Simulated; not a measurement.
# C on a Re(100) slab cut from the Fm-3m phase: a line through a two-coordinate scan, part 2 of 2

Aim: follow the energy of C on a Re(100) slab cut from the Fm-3m phase (3 atoms of substrate and one adsorbate in a 1 × 1 cell) along one coordinate, height of C4 above the plane of Re3, with the other held at position of C4 along the first surface vector, from above Re3 = 1.38 Å.

DFT PBE, scalar-relativistic, plane waves, PAW.

**11. Point (1.38 Å, 4.03 Å)**

File input.yaml:

```yaml
crystal:
  lattice:
    - [2.7686392938, 0.0, 0.0]
    - [0.0, 2.7686392938, 0.0]
    - [0.0, 0.0, 20.7239015971]
  atoms:
    - { symbol: Re, position: [0.5, 0.5, 0.1930138483] }
    - { symbol: Re, position: [0.0, 0.0, 0.2828469513] }
    - { symbol: Re, position: [0.5, 0.5, 0.3727049929] }
    - { symbol: C, position: [1.0, 0.5, 0.5671664451], spin: 2.0 }
basis:
  ecutwfc: 420
kpoints:
  mp_grid: { grid: [10, 10, 1] }
hamiltonian:
  xc: pbe
scf:
  occupations: { method: gaussian, width: 0.1 }
output:
  forces: true
  eigenvalues: true
  populations: true
  write_density: true
  write_potential: true
  elf: true
  volumetric_format: npy
magnetization:
  spin_polarized: true
efield:
  axis: 3
  dipole_correction: true
  ramp_width: 0.04
```

On the command line:

```
dft run input.yaml --threads 1 --pin off --max-ram 3072MiB --backend cpu --events-out ev --progress --plain --runs-dir out
```

Log, cut to the lines that bear on the results:

```text
[...]
at 4 of the mixer's solves, the last at iteration 14, it left a direction of its history that read negative out of its fit and stepped the other way along it
WARN: The output density's exchange-correlation potential varies sharply where the density is thin. Do not read a vacuum level from v_tot or v_xc, or from such a field of the output density. On a cell that repeats whose density bears no net charge and no dipole along the vacuum's axis use [...]
SCF converged after 26 iterations
Magnetization: 1.0058 μB (25.0029 up, 23.9971 down)
Absolute magnetization: 1.1482 μB (∫|ρ↑−ρ↓|, with the PAW one-centre terms)
Spin contamination: 0.1513 ħ² per cell (⟨S²⟩ above its minimum at these occupations)
Per-site moments (μB) at R_I (Å): [(0.001824168448824059, 1.1144052477817983), (0.005379385409559017, 1.1144052477817983), (-0.04190373274604433, 1.1145521701504897), (0.8572079472539993, 1.1420637086925)]
Free energy (F): -32844.749338 eV
[...]
E sigma→0 (E₀):  -32844.735991 eV
Entropy (-TS):   -0.026693 eV (-6.673 meV/atom)
Fermi energy:    3.575525 eV
Dipole field:    D = -0.061486 V/Å  (p = -0.053979 e·Å, saw-weighted, corrected)
Work function:   Φ+ = 6.1414 eV   Φ− = 4.8671 eV
Levels:          The Fermi level and band energies are counted from a zero that moves with the ramp; work functions are not
[...]
--- Forces (eV/Å), atoms counted from 1 ---
  atom   1  Re     0.00000000     0.00000000    -0.07114982
  atom   2  Re     0.00000000     0.00000000     0.09919564
  atom   3  Re     0.00000000     0.00000000     0.16652476
  atom   4  C      0.00000000     0.00000000    -0.19456094
[...]
--- Band table (eV; the first three rows and the last of 72) ---
[...]
--- Löwdin populations: 4 sites ---
  site symbol       q [e]    m [muB]
     0     Re     14.9344    -0.0005
     1     Re     14.7097     0.0064
     2     Re     14.8926    -0.0683
     3      C      4.0474     1.0698
  spilling = 0.008487 (of n_electrons = 49.000000)
```

Wall time 43 s (1 thread of Intel Xeon Platinum 8488C (Sapphire Rapids), shared host); peak memory 0.58 GiB.

From the log: work function 6.14 eV (top face), 4.87 eV (bottom face); dipole along +c -0.054 e·Å per cell.

Per atom:

```csv
atom,moment in the atom's sphere (μB),Löwdin electrons
Re1,0.00,14.93
Re2,0.01,14.71
Re3,-0.04,14.89
C4,0.86,4.05
```

The Löwdin counts miss 0.42 of the 49 electrons, which the atomic orbitals do not span, so they are no charges.

Density in a lattice plane of the grid's cell (edges 2.77 and 20.72 Å, at 0.500 of the third edge), which holds Re and C.

Ten even steps from '0' (0.00 e/Å³) to '9' (6.76 e/Å³):
```
000000
000000
000000
000000
000000
000000
000000
100000
210001
000000
000000
003630
014741
000000
000000
017971
001110
000000
000000
000000
```
Columns run along the first of these edges and rows up along the second, over one cell in 6 and 20 even steps from the bottom left corner. Atoms in the plane (fractional): Re at (0.50, 0.19), Re at (0.50, 0.37), C at (1.00, 0.57).

ELF in the same plane.

Values, 12 rows by 6 columns:
```
0.00 0.00 0.00 0.00 0.00 0.00
0.00 0.00 0.00 0.00 0.00 0.00
0.00 0.00 0.00 0.00 0.00 0.00
0.12 0.08 0.03 0.01 0.03 0.08
0.65 0.84 0.73 0.23 0.73 0.84
0.44 0.31 0.10 0.04 0.10 0.31
0.47 0.29 0.29 0.39 0.29 0.29
0.38 0.33 0.35 0.42 0.35 0.33
0.39 0.41 0.33 0.24 0.33 0.41
0.50 0.35 0.64 0.71 0.64 0.35
0.11 0.09 0.06 0.05 0.06 0.09
0.00 0.00 0.00 0.00 0.00 0.00
```
Columns run along the first of these edges and rows up along the second, over one cell in 6 and 12 even steps from the bottom left corner. Atoms in the plane (fractional): Re at (0.50, 0.19), Re at (0.50, 0.37), C at (1.00, 0.57).

Both are smooth fields of the valence electrons: close to the nuclei they are not physical.

Spin density (up less down) in a lattice plane of the grid's cell (edges 2.77 and 20.72 Å, at 0.500 of the third edge), which holds Re and C.

Ten even steps from ' ' (-0.03 e/Å³) to '@' (0.76 e/Å³):
```
            
            
            
            
            
            
            
++::      ::
@@--      --
            
            
            
            
            
            
            
            
            
            
            
```
Columns run along the first of these edges and rows up along the second, over one cell in 6 and 20 even steps from the bottom left corner. Atoms in the plane (fractional): Re at (0.50, 0.19), Re at (0.50, 0.37), C at (1.00, 0.57).

Outside the cores ELF peaks at 0.92 beside C, off the lines to its neighbours, 0.8 Å from C; 0.50 between the atoms, 1.5 Å from Re.

**12. Results**

The summary covers parts 1 to 2.

```
height of C4 above the plane of Re3 (Å)  step  energy (eV)  slope (eV per Å)  magnetic moment (μB per cell)  work function of the top face (eV)  dipole moment (e·Å)
                                   1.35     3         0.00              0.50                           0.00                                6.40               −0.069
                                   1.71     4         0.77              2.63                           0.00                                6.95               −0.088
                                   2.07     5         1.77              2.98                           0.00                                7.14               −0.104
                                   2.43     6         2.84              2.82                           0.00                                6.68               −0.086
                                   2.83     9         3.80              1.92                           0.00                                6.23               −0.066
                                   3.33    10         4.49              0.90                          −0.28                                6.02               −0.055
                                   4.03    11         4.81              0.19                           1.01                                6.14               −0.054
```

Energies count from the lowest point of the line. Slopes come from the forces (and the stress, where the cell changes), not from differences of energies.

```csv
run,outcome
"step 7, run with ecutwfc 20 eV (against step 6)",refused
```

What this shows: Along this line the energy keeps falling to 1.35 Å, the edge of the range. The highest point computed, at 4.03 Å, lies 4.81 eV above the lowest. This is one cut through a surface in two coordinates; it holds the lowest point sampled, which need not be a minimum. The host is rigid and the atom is kept to this plane, so wells and barriers of the map are not those of diffusion. Spin-orbit coupling is left out for Re.
